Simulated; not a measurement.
# CdBr2: a relaxation, part 2 of 2

Aim: relax the cell and atoms of CdBr2.

DFT PBEsol, scalar-relativistic, plane waves, PAW. The steps go on from the part before.

## Step 4: Changed: basis.precision f64, eigensolver.kind davidson, accuracy medium

The COD entry's cell or inner coordinates are ideal or old and differ from later refinements, so a difference from it is no clean test against experiment.

File input.yaml:

```yaml
crystal:
  lattice:
    - [3.9849994656, 0.0, 0.0]
    - [-1.9924997328, 3.4511107713, 0.0]
    - [0.0, 0.0, 12.561]
  atoms:
    - { symbol: Cd, position: [0.3333333333, 0.6666666667, 0.375] }
    - { symbol: Cd, position: [0.6666666667, 0.3333333333, 0.875] }
    - { symbol: Br, position: [0.3333333333, 0.6666666667, 0.0] }
    - { symbol: Br, position: [0.6666666667, 0.3333333333, 0.5] }
    - { symbol: Br, position: [0.0, 0.0, 0.25] }
    - { symbol: Br, position: [0.0, 0.0, 0.75] }
basis:
  ecutwfc: 420
  precision: f64
kpoints:
  mp_grid: { grid: [6, 6, 2] }
hamiltonian:
  xc: pbesol
scf:
  occupations: { method: gaussian, width: 0.02 }
  eigensolver: { kind: davidson }
output:
  forces: true
  eigenvalues: true
  stress: true
relax:
  adjacent_minimum: "off"
  f_tol: 0.005
  max_steps: 80
  cell: { stress_tol: 0.05 }
accuracy: medium
```

Command:

```
$ dft run input.yaml --threads 4 --pin off --max-ram 9216MiB --backend cpu --events-out ev --progress --plain --runs-dir out
```

Log:

```text
Warning: RAYON_NUM_THREADS=4 ignored (pool sized by the plan → 4); use --threads N
Engine: dft, aarch64-unknown-linux-gnu
Pseudopotentials: kind: paw
Pseudopotential: Cd, paw, valence charge 20, recommended cutoff 420 eV (normal), Cd.paw
Pseudopotential: Br, paw, valence charge 7, recommended cutoff 420 eV (normal), Br.paw
Functional definition: PBEsol
  exchange = pbesol_x
  correlation = pbesol_c
Crystal: 6 atoms, lattice volume = 172.747 Å³
Basis set: ecut = 420 eV, 3401 PW (Γ), exchange–correlation on 54×54×180 points (8 copies of the dense FFT grid, shifted against one another)
Bands: 41, of which v1, the nominal top of the filled ones, is band 34 counted from 1 (33 counted from 0)
Symmetry: 12 space group operations
Space group: P63mc (ITA 186), of the structure as read, at distance tolerance 5.6e-5 Å
k-points: 14 of 72
Non-local potential: Cd, projectors of the file, l = 0: 3, l = 1: 2, l = 2: 2, l = 3: 1
Non-local potential: Br, projectors of the file, l = 0: 2, l = 1: 2, l = 2: 2
PAW form: soft (Blöchl's): semilocal exchange-correlation on the pseudo side does not see the compensation charge
PAW frozen core: Cd, regenerated for the run's functional, and the local potential with it (the file was generated under x = pbe(κ = 0.804, μ = 0.2195149727645171), c = pbe(β = 0.06672455060314922))
PAW frozen core: Br, regenerated for the run's functional, and the local potential with it (the file was generated under x = pbe(κ = 0.804, μ = 0.2195149727645171), c = pbe(β = 0.06672455060314922))
PAW one-centre angular grid: Cd, 590 points (default); XC on 64 Gauss nodes
PAW one-centre angular grid: Br, 110 points (default); XC on 64 Gauss nodes
Initial density: superposition of atomic densities (neutral atoms: chi_scale 0, normalization atom), corrected by the library's trained network
Initial wavefunctions: pseudopotential atomic-orbital guess
Functional: x = pbesol(κ = 0.804, μ = 0.12345679012345678), c = pbesol(β = 0.046)
SCF iter   1: F=—  HF=-27319.149323 eV  |F-HF|=—  |Δ(HF+E_count)|=         —  Δρ=3.59e-3  dr2=2.36e-2  ethr=1.77e-3  ⟨swp⟩=12.6  Hψ=2590  notcnv=0
preconditioner: auto → Resta (q_TF=auto, 2.336 Å⁻¹)  ε∞=4.1  [insulator: Δε(μ)=2.687 eV  Ē_g=11.648 eV  σ=0.020 eV  W_gap=1.00  n_scr=38 (ndim 8)  ℏωp=20.4 eV  f_vac=0.087  D(μ)=0.00/eV (n_scr^D=0)  ε∞_Penn≈4.1]
SCF iter   2: F=—  HF=-27319.144334 eV  |F-HF|=—  |Δ(HF+E_count)|=   4.99e-3  Δρ=1.33e-3  dr2=4.09e-3  ethr=3.48e-5  ⟨swp⟩=5.6  Hψ=1572  notcnv=0  defer=20
iter 3 solved again at ethr=3.62e-7 eV; its pass at ethr=6.01e-6 eV (dr2=2.46e-4 eV) is discarded
SCF iter   3: F=—  HF=-27319.143717 eV  |F-HF|=—  |Δ(HF+E_count)|=   6.18e-4  Δρ=4.12e-4  dr2=2.51e-4  ethr=3.62e-7  ⟨swp⟩=2.4  Hψ=2349  notcnv=0
SCF iter   4: F=—  HF=-27319.143778 eV  |F-HF|=—  |Δ(HF+E_count)|=   6.09e-5  Δρ=1.49e-4  dr2=3.08e-5  ethr=3.62e-7  ⟨swp⟩=3.0  Hψ=1201  notcnv=0
SCF iter   5: F=—  HF=-27319.143810 eV  |F-HF|=—  |Δ(HF+E_count)|=   3.21e-5  Δρ=2.41e-5  dr2=9.74e-7  ethr=4.53e-8  ⟨swp⟩=3.0  Hψ=1205  notcnv=0
SCF iter   6: F=—  HF=-27319.143811 eV  |F-HF|=—  |Δ(HF+E_count)|=   1.53e-6  Δρ=6.47e-6  dr2=1.06e-7  ethr=1.43e-9  ⟨swp⟩=3.0  Hψ=1419  notcnv=0
SCF iter   7: F=-27319.143812 eV  HF=-27319.143812 eV  |F-HF|=6.66e-9  |Δ(HF+E_count)|=   7.16e-8  Δρ=1.62e-6  dr2=5.07e-9  ethr=1.56e-10  ⟨swp⟩=3.0  Hψ=1224  notcnv=0
SCF 1 converged in 7 iterations: F = -27319.143812 eV  dr2 = 5.07e-9
  Residual-converged pass: ⟨swp⟩=3.5  Hψ=1357  notcnv=0  max |occ|·‖R‖ = 6.1e-6 eV (tolerance 6.7e-6 eV)  dr2=5.09e-9  dr2_onsite=1.83e-10  max |Δocc| = 0.0e0
relax step   1: F+E_penalty+E_count = -27319.14381153 eV  Δ(F+E_penalty+E_count) = +0.000e0 eV  max|allowed force component| = 1.705e-1 eV/Å  Δτ_max = 0.0000 Å  P = -0.575 GPa  Ω = 172.747 Å³  (7 SCF iters, dr2 threshold 1.00e-7 eV, accepted)
Crystal: 6 atoms, lattice volume = 176.501 Å³
Basis set: ecut = 420 eV, 3499 PW (Γ), exchange–correlation on 54×54×180 points (8 copies of the dense FFT grid, shifted against one another)
Initial density: handed on by an earlier stage of this run
Initial wavefunctions: those handed on with the density
iter 1 solved again at ethr=4.82e-5 eV; its pass at ethr=1.00e-1 eV (dr2=3.28e-2 eV) is discarded
SCF iter   1: F=—  HF=-27319.154367 eV  |F-HF|=—  |Δ(HF+E_count)|=         —  Δρ=2.82e-3  dr2=3.73e-2  ethr=4.82e-5  ⟨swp⟩=7.4  Hψ=3434  notcnv=0
preconditioner: auto → Resta (q_TF=auto, 2.327 Å⁻¹)  ε∞=3.9  [insulator: Δε(μ)=2.905 eV  Ē_g=11.779 eV  σ=0.020 eV  W_gap=1.00  n_scr=38 (ndim 8)  ℏωp=20.2 eV  f_vac=0.124  D(μ)=0.00/eV (n_scr^D=0)  ε∞_Penn≈3.9]
SCF iter   2: F=—  HF=-27319.145098 eV  |F-HF|=—  |Δ(HF+E_count)|=   9.27e-3  Δρ=1.34e-3  dr2=6.69e-3  ethr=4.82e-5  ⟨swp⟩=3.8  Hψ=1373  notcnv=0  defer=2
iter 3 solved again at ethr=5.98e-7 eV; its pass at ethr=9.84e-6 eV (dr2=4.07e-4 eV) is discarded
SCF iter   3: F=—  HF=-27319.143298 eV  |F-HF|=—  |Δ(HF+E_count)|=   1.80e-3  Δρ=3.48e-4  dr2=3.95e-4  ethr=5.98e-7  ⟨swp⟩=2.3  Hψ=2427  notcnv=0
SCF iter   4: F=—  HF=-27319.143295 eV  |F-HF|=—  |Δ(HF+E_count)|=   3.60e-6  Δρ=1.35e-4  dr2=4.81e-5  ethr=5.81e-7  ⟨swp⟩=2.1  Hψ=1060  notcnv=0
SCF iter   5: F=—  HF=-27319.143319 eV  |F-HF|=—  |Δ(HF+E_count)|=   2.42e-5  Δρ=5.17e-5  dr2=3.96e-6  ethr=7.07e-8  ⟨swp⟩=3.0  Hψ=1356  notcnv=0
SCF iter   6: F=-27319.143327 eV  HF=-27319.143327 eV  |F-HF|=3.66e-7  |Δ(HF+E_count)|=   8.13e-6  Δρ=7.21e-6  dr2=1.22e-7  ethr=5.83e-9  ⟨swp⟩=3.1  Hψ=1240  notcnv=0
SCF 2 converged in 6 iterations: F = -27319.143327 eV  dr2 = 1.22e-7
  Residual-converged pass: ⟨swp⟩=4.0  Hψ=1485  notcnv=0  max |occ|·‖R‖ = 1.5e-5 eV (tolerance 1.6e-5 eV)  dr2=1.37e-7  dr2_onsite=5.39e-9  max |Δocc| = 0.0e0
relax step   2: F+E_penalty+E_count = -27319.14332742 eV  Δ(F+E_penalty+E_count) = +4.841e-4 eV  max|allowed force component| = 2.013e-1 eV/Å  Δτ_max = 0.0901 Å  P = +0.667 GPa  Ω = 176.501 Å³  energy of the carried Pulay correction = -5.306e-4 eV  (6 SCF iters, dr2 threshold 6.00e-7 eV, accepted)
Crystal: 6 atoms, lattice volume = 175.438 Å³
Basis set: ecut = 420 eV, 3451 PW (Γ), exchange–correlation on 54×54×180 points (8 copies of the dense FFT grid, shifted against one another)
iter 1 solved again at ethr=9.12e-6 eV; its pass at ethr=1.00e-1 eV (dr2=6.20e-3 eV) is discarded
SCF iter   1: F=—  HF=-27319.160982 eV  |F-HF|=—  |Δ(HF+E_count)|=         —  Δρ=1.31e-3  dr2=7.92e-3  ethr=9.12e-6  ⟨swp⟩=7.4  Hψ=3314  notcnv=0
preconditioner: auto → Resta (q_TF=auto, 2.330 Å⁻¹)  ε∞=4.0  [insulator: Δε(μ)=2.817 eV  Ē_g=11.749 eV  σ=0.020 eV  W_gap=1.00  n_scr=38 (ndim 8)  ℏωp=20.2 eV  f_vac=0.106  D(μ)=0.00/eV (n_scr^D=0)  ε∞_Penn≈4.0]
SCF iter   2: F=—  HF=-27319.159062 eV  |F-HF|=—  |Δ(HF+E_count)|=   1.92e-3  Δρ=6.14e-4  dr2=1.37e-3  ethr=9.12e-6  ⟨swp⟩=3.1  Hψ=1207  notcnv=0
iter 3 solved again at ethr=1.21e-7 eV; its pass at ethr=2.01e-6 eV (dr2=8.22e-5 eV) is discarded
SCF iter   3: F=—  HF=-27319.158707 eV  |F-HF|=—  |Δ(HF+E_count)|=   3.55e-4  Δρ=1.66e-4  dr2=8.06e-5  ethr=1.21e-7  ⟨swp⟩=2.1  Hψ=2392  notcnv=0  defer=1
SCF iter   4: F=—  HF=-27319.158709 eV  |F-HF|=—  |Δ(HF+E_count)|=   1.62e-6  Δρ=6.55e-5  dr2=9.66e-6  ethr=1.18e-7  ⟨swp⟩=2.0  Hψ=1051  notcnv=0
SCF iter   5: F=—  HF=-27319.158712 eV  |F-HF|=—  |Δ(HF+E_count)|=   3.09e-6  Δρ=2.19e-5  dr2=7.28e-7  ethr=1.42e-8  ⟨swp⟩=3.0  Hψ=1349  notcnv=0
SCF iter   6: F=-27319.158713 eV  HF=-27319.158713 eV  |F-HF|=6.59e-8  |Δ(HF+E_count)|=   1.36e-6  Δρ=2.90e-6  dr2=2.22e-8  ethr=1.07e-9  ⟨swp⟩=3.1  Hψ=1220  notcnv=0
SCF 3 converged in 6 iterations: F = -27319.158713 eV  dr2 = 2.22e-8
  Residual-converged pass: ⟨swp⟩=3.1  Hψ=1269  notcnv=0  max |occ|·‖R‖ = 1.6e-5 eV (tolerance 1.6e-5 eV)  dr2=2.32e-8  dr2_onsite=4.32e-10  max |Δocc| = 0.0e0
relax step   3: F+E_penalty+E_count = -27319.15871306 eV  Δ(F+E_penalty+E_count) = -1.539e-2 eV  max|allowed force component| = 7.045e-3 eV/Å  Δτ_max = 0.0379 Å  P = +0.020 GPa  Ω = 175.438 Å³  energy of the carried Pulay correction = -3.815e-4 eV  (6 SCF iters, dr2 threshold 6.00e-7 eV, accepted)
[... 12 lines left out ...]
relax step   4: F+E_penalty+E_count = -27319.16007501 eV  Δ(F+E_penalty+E_count) = -1.362e-3 eV  max|allowed force component| = 3.943e-3 eV/Å  Δτ_max = 0.0043 Å  P = +0.010 GPa  Ω = 176.011 Å³  energy of the carried Pulay correction = -4.620e-4 eV  (4 SCF iters, dr2 threshold 1.25e-7 eV, accepted)
[... 14 lines left out ...]
relax step   5: F+E_penalty+E_count = -27319.16118956 eV  Δ(F+E_penalty+E_count) = -1.115e-3 eV  max|allowed force component| = 3.346e-3 eV/Å  Δτ_max = 0.0160 Å  P = +0.030 GPa  Ω = 177.771 Å³  energy of the carried Pulay correction = -7.077e-4 eV  (6 SCF iters, dr2 threshold 3.59e-8 eV, accepted)
[... 15 lines left out ...]
relax step   6: F+E_penalty+E_count = -27319.16122316 eV  Δ(F+E_penalty+E_count) = -3.361e-5 eV  max|allowed force component| = 5.719e-4 eV/Å  Δτ_max = 0.0071 Å  P = +0.017 GPa  Ω = 178.629 Å³  energy of the carried Pulay correction = -8.265e-4 eV  (8 SCF iters, accepted)
Initial wavefunctions: pseudopotential atomic-orbital guess (no wavefunctions were taken with the density)
iter 1 solved again at ethr=1.37e-5 eV; its pass at ethr=1.00e-1 eV (dr2=9.31e-3 eV) is discarded
SCF iter   1: F=—  HF=-27319.161911 eV  |F-HF|=—  |Δ(HF+E_count)|=         —  Δρ=5.60e-5  dr2=9.09e-7  ethr=1.37e-5  ⟨swp⟩=16.7  Hψ=4559  notcnv=3
eigensolver tolerance schedule: the retry pair's looser diagonalisation over-reported the residual by 10242.29 of it (diagonalisation noise at an unbounded share of the residual, at the tolerance the schedule requests for it); recorded, not acted on — ethr = c·dr2/N_el stays at c = 1.0e-1
preconditioner: auto → Resta (q_TF=auto, 2.323 Å⁻¹)  ε∞=3.9  [insulator: Δε(μ)=2.852 eV  Ē_g=11.738 eV  σ=0.020 eV  W_gap=1.00  n_scr=38 (ndim 8)  ℏωp=20.0 eV  f_vac=0.129  D(μ)=0.00/eV (n_scr^D=0)  ε∞_Penn≈3.9]
SCF iter   2: F=—  HF=-27319.161923 eV  |F-HF|=—  |Δ(HF+E_count)|=   1.23e-5  Δρ=2.73e-5  dr2=2.70e-7  ethr=1.34e-9  ⟨swp⟩=5.0  Hψ=2008  notcnv=0  defer=1
iter 3 solved again at ethr=2.66e-11 eV; its pass at ethr=3.97e-10 eV (dr2=1.81e-8 eV) is discarded
SCF iter   3: F=—  HF=-27319.161924 eV  |F-HF|=—  |Δ(HF+E_count)|=   4.82e-7  Δρ=7.27e-6  dr2=1.79e-8  ethr=2.66e-11  ⟨swp⟩=2.1  Hψ=2295  notcnv=0
SCF iter   4: F=—  HF=-27319.161924 eV  |F-HF|=—  |Δ(HF+E_count)|=   3.50e-8  Δρ=1.18e-6  dr2=2.12e-9  ethr=2.64e-11  ⟨swp⟩=3.0  Hψ=1211  notcnv=0
SCF iter   5: F=—  HF=-27319.161924 eV  |F-HF|=—  |Δ(HF+E_count)|=  1.93e-10  Δρ=2.76e-7  dr2=7.44e-11  ethr=3.11e-12  ⟨swp⟩=3.0  Hψ=1359  notcnv=0
SCF iter   6: F=-27319.161924 eV  HF=-27319.161924 eV  |F-HF|=0.00e0  |Δ(HF+E_count)|=  1.82e-11  Δρ=9.40e-8  dr2=1.49e-11  ethr=1.63e-12 (applied; sched 1.00e-12)  ⟨swp⟩=2.0  Hψ=1051  notcnv=0
SCF 7 converged in 6 iterations: F = -27319.161924 eV  dr2 = 1.49e-11
  Residual-converged pass: ⟨swp⟩=3.9  Hψ=1471  notcnv=0  max |occ|·‖R‖ = 1.6e-7 eV (tolerance 1.6e-7 eV)  dr2=1.56e-11  dr2_onsite=1.35e-12  max |Δocc| = 0.0e0
relax step   7: F+E_penalty+E_count = -27319.16192370 eV  Δ(F+E_penalty+E_count) = -7.005e-4 eV  max|allowed force component| = 6.833e-4 eV/Å  Δτ_max = 0.0000 Å  P = +0.013 GPa  Ω = 178.629 Å³  stress off target by 1.83e-2 GPa  SCF on the basis re-selected at this cell (its energy is not comparable with the rows above)  (6 SCF iters)
basis re-selected at this cell: Δ(F+E_penalty+E_count) = -7.005e-4 eV, ΔP = -0.003 GPa vs the last step (what re-selecting the basis moved, of the pressure what is left beyond the Pulay correction that the steps carried, after the strain that the cell walked since its last selection, with what the two solves' SCF thresholds leave and, on support functions, any second-order correction that the steps lacked; it is no measure of the basis error at this ecutwfc). This SCF's stress stands 1.83e-2 GPa from its target on what of the cell is left free (relax.cell.stress_tol is 5.00e-2 GPa) and its largest allowed force component is 6.83e-4 eV/Å (relax.f_tol is 5.00e-3 eV/Å): within both
SCF converged after 6 iterations
Free energy (F): -27319.161924 eV
Harris-Foulkes:  -27319.161924 eV  (|F-HF|=0.00e0)
Internal energy: -27319.161924 eV  (E = F + TS)
E sigma→0 (E₀):  -27319.161924 eV
Fermi energy:    5.173797 eV
--- Per-component energies (eV) ---
  E_band       = -1164.522758
  E_kinetic    = 1541.796070
  E_local      = -10827.238922  (includes V_loc(G=0)·N_el)
  E_nonlocal   = 358.761538
  E_hartree    = 4873.726866
  E_xc         = -1394.539867
  E_vxc        = -854.223678  (∫ρ·V_xc dr)
  E_paw        = -16842.552040  (= ΣΔE_a)
  E_vpaw       = -1131.071505  (= ΣTr[D̂ρ^β])
  E_aug_tail   = 0.000024  (compensation charges beyond the density's cutoff)
  E_ewald      = -5030.168592
  E_core_change = 1.053001  (= ΣΔE_core)
  E_smearing   = -0.000000  (= −TS)
  E_closure    = -0.000000  (closes the sum)
  Σ components = -27319.161924   (vs F -27319.161924, Δ=0.00e0)
--- Forces (eV/Å), atoms counted from 1 ---
  atom   1  Cd     0.00000000    -0.00000000     0.00017145
  atom   2  Cd    -0.00000000     0.00000000     0.00017145
  atom   3  Br    -0.00000000     0.00000000    -0.00068334
  atom   4  Br     0.00000000    -0.00000000    -0.00068334
  atom   5  Br    -0.00000000     0.00000000     0.00051185
  atom   6  Br     0.00000000    -0.00000000     0.00051185
  max |Σ_I F_I| component: 9.32e-8 eV/Å
--- Stress (GPa, compression-positive) ---
        0.018263       0.000000      -0.000000
        0.000000       0.018263      -0.000000
       -0.000000      -0.000000       0.003683
  P = ⅓ Tr σ = 0.0134 GPa (0.134 kbar)
--- Band table (eV; the first three rows and the last of 14) ---
  k-point 0: bands = ["-96.8148", "-96.8148", "-57.9250", "-57.9250", "-57.9250", "-57.9250", "-57.9233", "-57.9233", "-10.0832", "-9.9955", "-9.6233", "-9.5161", "-3.1927", "-3.1927", "-3.1919", "-3.1919", "-3.0495", "-3.0296", "-2.8671", "-2.8671", "-2.8670", "-2.8670", "0.3546", "0.8077", "2.4367", "3.2252", "3.2252", "3.2935", "3.2935", "3.4391", "3.6743", "3.6743", "3.7479", "3.7479", "6.5996", "7.6820", "8.9488", "9.0109", "11.7787", "11.7787", "11.8613"]
  k-point 1: bands = ["-96.8148", "-96.8148", "-57.9250", "-57.9250", "-57.9250", "-57.9250", "-57.9233", "-57.9233", "-10.0442", "-10.0442", "-9.5649", "-9.5649", "-3.1923", "-3.1923", "-3.1923", "-3.1923", "-3.0394", "-3.0394", "-2.8670", "-2.8670", "-2.8670", "-2.8670", "0.5452", "0.5452", "2.9402", "2.9402", "3.2566", "3.2566", "3.2566", "3.2566", "3.7138", "3.7138", "3.7138", "3.7138", "7.1392", "7.1392", "9.0054", "9.0054", "11.8203", "11.8203", "11.8203"]
  k-point 2: bands = ["-96.8148", "-96.8148", "-57.9252", "-57.9252", "-57.9250", "-57.9250", "-57.9233", "-57.9233", "-9.9709", "-9.8907", "-9.5944", "-9.5010", "-3.1567", "-3.1557", "-3.1434", "-3.1309", "-2.9934", "-2.9795", "-2.8870", "-2.8861", "-2.8643", "-2.8640", "0.4025", "0.6538", "2.3152", "2.5850", "2.6929", "2.9512", "3.0263", "3.0414", "3.0914", "3.5405", "3.6271", "3.7340", "7.5132", "8.0174", "9.7650", "9.9214", "10.8554", "11.3169", "12.1516"]
  k-point 13: bands = ["-96.8147", "-96.8147", "-57.9256", "-57.9256", "-57.9256", "-57.9256", "-57.9232", "-57.9232", "-9.4918", "-9.4918", "-9.4909", "-9.4909", "-2.9822", "-2.9822", "-2.9822", "-2.9822", "-2.8624", "-2.8624", "-2.8619", "-2.8619", "-2.8289", "-2.8289", "0.2048", "0.2048", "1.4291", "1.4291", "1.4505", "1.4505", "1.7522", "1.7522", "3.2710", "3.2710", "3.2736", "3.2736", "8.1589", "8.1589", "11.0889", "11.0889", "11.1519", "11.1519", "12.7148"]
--- Relaxed structure (6 steps of the walk, 6 accepted, 1 SCFs on fresh bases) ---
  F+E_penalty+E_count = -27319.16192370 eV   max|allowed force component| = 6.833e-4 eV/Å   (the final SCF, on the basis selected at the relaxed cell)
  cell:  # Å, volume = 178.6292 Å³
    - [3.9681791136549247, 1.2126839542026177e-32, 2.2800118779698708e-17]
    - [-1.9840895568274624, 3.436543919191982, -1.1400059389849348e-17]
    - [7.186758604689578e-17, -3.474968676038311e-32, 13.099037365386978]
  atoms:
    - { symbol: Cd, position: [0.33333333333333337, 0.6666666666666667, 0.37499229773625514] }
    - { symbol: Cd, position: [0.6666666666666667, 0.33333333333333337, 0.8749922977362551] }
    - { symbol: Br, position: [0.33333333333333337, 0.6666666666666667, -0.0063253846298279995] }
    - { symbol: Br, position: [0.6666666666666667, 0.33333333333333337, 0.49367461537017204] }
    - { symbol: Br, position: [2.955019569818058e-18, -1.4385569578065498e-32, 0.25633308689357287] }
    - { symbol: Br, position: [2.955019569818072e-18, 1.1806088136481337e-32, 0.7563330868935729] }
```

It took 21 s on 4 threads of Arm Neoverse V2, shared host; peak memory 0.49 GiB.

| run | ending | energy change | pressure (GPa) | gap (eV) | force (eV/Å) | cycles | time |
| --- | --- | --- | --- | --- | --- | --- | --- |
| step 3 | converged | 0 | 0.0 | 2.85 | 0.00 | - | 16 s |
| variant | converged | 0.0 meV/atom | 0.0 | 2.85 | 0.00 | - | 21 s |

The changed arithmetic precision and solver doesn't alter the result here (within 0.5 meV/atom).

## Step 5: What came out

This closing draws on all 2 parts. Changes of volume or cell count from the first structure of part 1.

| quantity | value |
| --- | --- |
| relaxed cell | a = 3.968 Å, b = 3.968 Å, c = 13.099 Å, α = 90.00°, β = 90.00°, γ = 120.00° |
| space group (0.01 Å) | P6_3mc (No. 186) |
| volume | 29.77 Å³/atom |
| formation energy (elements from runs with the same settings, not shown) | -0.86 eV/atom |
| gap on the mesh | 2.85 eV |
| step 4, run with basis.precision f64, eigensolver.kind davidson, accuracy medium (against step 3) | 0.0 meV/atom |

**Reading.** The relaxed volume is 3.4 % larger than at the start. The shape changed too: the edges of the input's cell moved by -0.4, -0.4, +4.3 %. One edge grew alone, across layers that this level holds without a dispersion term. Layers here are held mostly by dispersion, which this level lacks, so their spacing and the stiffness across them are unreliable there.

The gaps are Kohn-Sham values of a semilocal functional, not quasiparticle or optical gaps. Such gaps usually fall short of the measured ones.
